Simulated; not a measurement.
# BF3H5NSi: a spread of methods and bases

Aim: run BF3H5NSi under a spread of inputs, and see what each costs and gives.

Program: an electronic-structure code, Gaussian basis. Level of theory: the settings change from run to run. These are calculated values, not measurements.

## 1. The molecule

The structure was relaxed beforehand with PBE0-D4 in a triple-zeta def2 set.

11 atoms, charge 0, spin multiplicity 1.

Atoms are counted from 1 here; the program's logs count them from 0.

Bond lengths: F1–B2 1.369 Å, B2–F3 1.378 Å, B2–F4 1.366 Å, B2–N5 1.675 Å, N5–Si6 1.810 Å, N5–H7 1.017 Å, N5–H8 1.017 Å, Si6–H9 1.474 Å, Si6–H10 1.484 Å, Si6–H11 1.473 Å. Angles: F1–B2–F3 113.5°, F1–B2–F4 114.3°, F1–B2–N5 104.5°, F3–B2–F4 113.7°, F3–B2–N5 104.0°, F4–B2–N5 105.5°, B2–N5–Si6 111.5°, B2–N5–H7 106.9°, B2–N5–H8 107.2°, Si6–N5–H7 112.5°, Si6–N5–H8 111.6°, H7–N5–H8 106.7°, N5–Si6–H9 106.9°, N5–Si6–H10 106.5°, N5–Si6–H11 107.3°, H9–Si6–H10 110.4°, H9–Si6–H11 114.4°, H10–Si6–H11 110.9°.

Geometry (Å):

```xyz
11
BF3H5NSi
F    -1.58737   -1.50087    0.05500
B    -0.22176   -1.44508   -0.01955
F     0.39267   -1.38110    1.21222
F     0.33310   -2.36558   -0.86318
N     0.09968    0.04637   -0.71144
Si    0.15936    1.35671    0.53582
H    -0.61911    0.20846   -1.41232
H     0.98206   -0.03674   -1.21085
H     1.46658    1.24927    1.20876
H     0.05952    2.64223   -0.19950
H    -0.99933    1.16922    1.42543
```

## 2. RPA/def2-SVP

Set apart from the defaults: unrestricted orbitals, atoms shaken by 0.03 Å, density fitting with def2-universal-jkfit, a point charge of 1.00 e beside it, high accuracy.

File in.yaml:

```yaml
crystal:
  periodic: [false, false, false]
  atoms:
    - {symbol: F, position_ang: [-1.562214, -1.490504, 0.082798]}
    - {symbol: B, position_ang: [-0.302775, -1.431087, 0.021354]}
    - {symbol: F, position_ang: [0.352502, -1.423330, 1.196125]}
    - {symbol: F, position_ang: [0.323557, -2.331802, -0.862601]}
    - {symbol: N, position_ang: [0.096660, 0.099038, -0.646400]}
    - {symbol: Si, position_ang: [0.193082, 1.370748, 0.569996]}
    - {symbol: H, position_ang: [-0.635187, 0.240336, -1.397459]}
    - {symbol: H, position_ang: [1.041313, -0.072445, -1.230738]}
    - {symbol: H, position_ang: [1.506285, 1.219157, 1.161395]}
    - {symbol: H, position_ang: [0.027472, 2.611802, -0.232812]}
    - {symbol: H, position_ang: [-1.029142, 1.121524, 1.430603]}
basis:
  gaussian: {orbitals: def2-SVP, fitting: {mean_field: def2-universal-jkfit}, point_charges: [{charge: 1.00, position_ang: [6.223, -0.045, 0.810]}]}
magnetization: {spin_polarized: true, initial_magnetization: 0}
hamiltonian: {xc: {name: HF}}
correlation: {method: rpa}
accuracy: high
```

On the command line:

```
$ dft run in.yaml --threads 4 --pin off --events-out ev --progress --plain --max-ram 10444MiB
```

What it wrote:

```text
Functional definition: HF
  name "HF"
  cite "Fock, Z. Phys. 61, 126 (1930) doi:10.1007/BF01340294"
  parent pbe
  exchange = exact_x
  correlation = 0
601 factors; integrals over basis functions are off by at most 3.4e-1 eV
mean field evaluation 1: about -18203.8970 eV, gradient 2.9e1 eV
mean field evaluation 2: about -18206.7625 eV, gradient 1.4e1 eV
mean field evaluation 4: about -18207.4025 eV, gradient 3.5e-1 eV
mean field -18207.40353217 eV, -669.1097383858 hartree, gradient 9.0e-9 eV, S^2 0.000000; 0 other end points of the search recorded, 0 dependent functions left out
10 core orbitals not correlated: weight in the atoms' cores, before any rotation towards them, 1.000 or more for the frozen orbitals, at most 0.000 for the correlated occupied ones
reference -18207.40353217 eV, -669.1097383858 hartree; 19, 19 occupied and 84, 84 virtual orbitals, 601 factors
Total energy: -18235.69371866 eV, -670.1493835635 hartree
```

Wall time 0.5 s (4 threads of Intel Xeon 6975P-C, shared host).

⟨S²⟩ 0.000.

## 3. revPBE0/6-31++G**

This run has atoms shaken by 0.08 Å, density fitting with cc-pVTZ-jkfit, a grid of angular degree 11.

File in.yaml:

```yaml
crystal:
  periodic: [false, false, false]
  atoms:
    - {symbol: F, position_ang: [-1.468804, -1.539930, -0.014782]}
    - {symbol: B, position_ang: [-0.213932, -1.379226, -0.045963]}
    - {symbol: F, position_ang: [0.325371, -1.405448, 1.251329]}
    - {symbol: F, position_ang: [0.388410, -2.350077, -0.897821]}
    - {symbol: N, position_ang: [0.200874, 0.094054, -0.706367]}
    - {symbol: Si, position_ang: [0.140094, 1.390884, 0.534988]}
    - {symbol: H, position_ang: [-0.630291, 0.243699, -1.363262]}
    - {symbol: H, position_ang: [0.867371, -0.008154, -1.237075]}
    - {symbol: H, position_ang: [1.480670, 1.409696, 1.219256]}
    - {symbol: H, position_ang: [0.060983, 2.704729, -0.221430]}
    - {symbol: H, position_ang: [-0.971185, 1.169478, 1.493715]}
basis:
  gaussian: {orbitals: "6-31++G**", fitting: {mean_field: cc-pVTZ-jkfit}, final_grid: {core_spheres: 5, valence_spheres: 4, degree: 11}}
hamiltonian: {xc: {name: revPBE0}}
output: {forces: true}
```

The command is unchanged.

What it wrote, shortened:

```text
Functional definition: revPBE0
  name "revPBE0"
  cite "Zhang & Yang, Phys. Rev. Lett. 80, 890 (1998) doi:10.1103/PhysRevLett.80.890"
  cite "Adamo & Barone, J. Chem. Phys. 110, 6158 (1999) doi:10.1063/1.478522"
  cite "Perdew, Burke & Ernzerhof, Phys. Rev. Lett. 77, 3865 (1996) doi:10.1103/PhysRevLett.77.3865"
[...]
666 factors; integrals over basis functions are off by at most 1.5e-1 eV
[...]
mean field -18274.22425785 eV, -671.5653547619 hartree, gradient 3.5e-5 eV, S^2 0.000000; 0 other end points of the search recorded, 0 dependent functions left out
[...]
reference -18274.22434881 eV, -671.5653581047 hartree; 29, 29 occupied and 119, 119 virtual orbitals, 666 factors
Total energy: -18274.22434881 eV, -671.5653581047 hartree
Atom 0 at    -1.468804    -1.539930    -0.014782 Å, force    -5.341351     0.166510    -0.163260 eV/Å
Atom 1 at    -0.213932    -1.379226    -0.045963 Å, force     5.085029    -1.568622     0.086252 eV/Å
Atom 2 at     0.325371    -1.405448     1.251329 Å, force     0.384002     0.445237    -0.251078 eV/Å
Atom 3 at     0.388410    -2.350077    -0.897821 Å, force     0.136964     0.830701     0.307479 eV/Å
Atom 4 at     0.200874     0.094054    -0.706367 Å, force   -12.059870     1.050210     5.497625 eV/Å
Atom 5 at     0.140094     1.390884     0.534988 Å, force     1.244474     1.239897     0.712124 eV/Å
Atom 6 at    -0.630291     0.243699    -1.363262 Å, force     1.365800    -0.264573     1.114562 eV/Å
Atom 7 at     0.867371    -0.008154    -1.237075 Å, force     9.877082    -1.241097    -7.006124 eV/Å
Atom 8 at     1.480670     1.409696     1.219256 Å, force    -0.428487    -0.118719    -0.152785 eV/Å
Atom 9 at     0.060983     2.704729    -0.221430 Å, force    -0.265068    -0.486064     0.239145 eV/Å
Atom 10 at    -0.971185     1.169478     1.493715 Å, force     0.001425    -0.053480    -0.383940 eV/Å
Dipole moment:     0.024746     1.243047    -0.416738 e Å
```

Wall time 0.65 s (4 threads of Intel Xeon 6975P-C, shared host).

Largest force 13.295 eV/Å, dipole 6.30 D.

## 4. r2SCAN0/ANO-RCC-VTZP

Set apart from the defaults: multiplicity 3, restricted open-shell orbitals, a point charge of 0.50 e beside it, D3(BJ) with three-body dispersion.

File in.yaml:

```yaml
crystal:
  periodic: [false, false, false]
  atoms:
    - {symbol: F, position_ang: [-1.587373, -1.500868, 0.055003]}
    - {symbol: B, position_ang: [-0.221757, -1.445079, -0.019553]}
    - {symbol: F, position_ang: [0.392666, -1.381104, 1.212221]}
    - {symbol: F, position_ang: [0.333096, -2.365582, -0.863177]}
    - {symbol: N, position_ang: [0.099678, 0.046373, -0.711436]}
    - {symbol: Si, position_ang: [0.159359, 1.356711, 0.535825]}
    - {symbol: H, position_ang: [-0.619106, 0.208456, -1.412318]}
    - {symbol: H, position_ang: [0.982064, -0.036738, -1.210853]}
    - {symbol: H, position_ang: [1.466582, 1.249273, 1.208755]}
    - {symbol: H, position_ang: [0.059517, 2.642234, -0.199499]}
    - {symbol: H, position_ang: [-0.999326, 1.169222, 1.425433]}
basis:
  gaussian: {orbitals: ANO-RCC-VTZP, point_charges: [{charge: 0.50, position_ang: [4.529, 0.885, -0.390]}]}
magnetization: {spin_polarized: false, initial_magnetization: 2}
hamiltonian: {xc: {name: r2SCAN0}, dispersion: d3bjatm}
output: {forces: true}
```

The command is unchanged.

What it wrote, shortened:

```text
Functional definition: r2SCAN0
  name "r2SCAN0"
  cite "Bursch, Neugebauer, Ehlert & Grimme, J. Chem. Phys. 156, 134105 (2022) doi:10.1063/5.0086040"
  cite "Furness, Kaplan, Ning, Perdew & Sun, J. Phys. Chem. Lett. 11, 8208 (2020) doi:10.1021/acs.jpclett.0c02405"
  cite "Furness, Kaplan, Ning, Perdew & Sun, J. Phys. Chem. Lett. 11, 9248 (2020) doi:10.1021/acs.jpclett.0c03077"
  parent r2scan
[...]
1810 factors; their error is unknown
[...]
mean field -18297.90996448 eV, -672.4357884258 hartree, gradient 1.7e-5 eV, S^2 2.000000; 8 other end points of the search recorded, 0 dependent functions left out
[...]
reference -18297.90999653 eV, -672.4357896036 hartree; 30, 28 occupied and 224, 226 virtual orbitals, 1810 factors
Total energy: -18297.97901695 eV, -672.4383260572 hartree
Relativity: scalar
Atom 0 at    -1.587373    -1.500868     0.055003 Å, force     0.833664     0.332358    -0.262468 eV/Å
Atom 1 at    -0.221757    -1.445079    -0.019553 Å, force    -0.610499    -2.353259     1.466657 eV/Å
Atom 2 at     0.392666    -1.381104     1.212221 Å, force    -0.229955     0.223674    -0.777357 eV/Å
Atom 3 at     0.333096    -2.365582    -0.863177 Å, force    -0.223552     0.986859     0.266771 eV/Å
Atom 4 at     0.099678     0.046373    -0.711436 Å, force    -0.556542     1.349028    -0.752262 eV/Å
Atom 5 at     0.159359     1.356711     0.535825 Å, force     1.385666    -1.167433     2.010378 eV/Å
Atom 6 at    -0.619106     0.208456    -1.412318 Å, force    -0.311285    -0.193276    -0.187864 eV/Å
Atom 7 at     0.982064    -0.036738    -1.210853 Å, force     0.896867    -0.079163    -0.196990 eV/Å
Atom 8 at     1.466582     1.249273     1.208755 Å, force     0.081533     0.054590    -0.392630 eV/Å
Atom 9 at     0.059517     2.642234    -0.199499 Å, force    -0.410031     0.852149    -0.869208 eV/Å
Atom 10 at    -0.999326     1.169222     1.425433 Å, force    -0.729533     0.039709    -0.292959 eV/Å
Dipole moment:    -0.693345     0.750858    -0.041338 e Å
```

Wall time 50 s (4 threads of Intel Xeon 6975P-C, shared host); peak memory 1.8 GiB.

Largest force 2.839 eV/Å, dipole 4.91 D.

## 5. HSE06/def2-mTZVPP

This run has multiplicity 3, density fitting with def2-universal-jkfit, D4 dispersion, the search for lower states set to light.

Changes to in.yaml since step 4:

```diff
@@ -15,5 +15,5 @@
 basis:
-  gaussian: {orbitals: ANO-RCC-VTZP, point_charges: [{charge: 0.50, position_ang: [4.529, 0.885, -0.390]}]}
-magnetization: {spin_polarized: false, initial_magnetization: 2}
-hamiltonian: {xc: {name: r2SCAN0}, dispersion: d3bjatm}
-output: {forces: true}
+  gaussian: {orbitals: def2-mTZVPP, fitting: {mean_field: def2-universal-jkfit}}
+magnetization: {spin_polarized: true, initial_magnetization: 2}
+hamiltonian: {xc: {name: HSE06}, dispersion: d4}
+scf: {lower_state_search: light}
```

Launched as before.

What it wrote, shortened:

```text
Functional definition: HSE06
  name "HSE06"
  cite "Heyd, Scuseria & Ernzerhof, J. Chem. Phys. 118, 8207 (2003) doi:10.1063/1.1564060"
  cite "Krukau, Vydrov, Izmaylov & Scuseria, J. Chem. Phys. 125, 224106 (2006) doi:10.1063/1.2404663"
  cite "Heyd & Scuseria, J. Chem. Phys. 120, 7274 (2004) doi:10.1063/1.1668634"
  cite "Ernzerhof & Perdew, J. Chem. Phys. 109, 3313 (1998) doi:10.1063/1.476928"
  cite "Perdew, Burke & Ernzerhof, Phys. Rev. Lett. 77, 3865 (1996) doi:10.1103/PhysRevLett.77.3865"
  parent pbe
[...]
  # The whole range is PBE's own exchange, as in plane waves. The composition of these papers is wPBEh.
[...]
601 factors; integrals over basis functions are off by at most 1.6e0 eV
601 factors; integrals over basis functions are off by at most 1.8e-7 eV
[...]
mean field -18264.50624399 eV, -671.2082243396 hartree, gradient 2.2e-6 eV, S^2 2.006388; 9 other end points of the search recorded, 0 dependent functions left out
reference -18264.50629879 eV, -671.2082263534 hartree; 30, 28 occupied and 137, 139 virtual orbitals, 601 factors
Total energy: -18264.67696321 eV, -671.2144981553 hartree
```

Run time: 7 s. Hardware: 4 threads of Intel Xeon 6975P-C, shared host; peak memory 0.71 GiB.

⟨S²⟩ 2.006.

(Continued in part 2 of 2.)
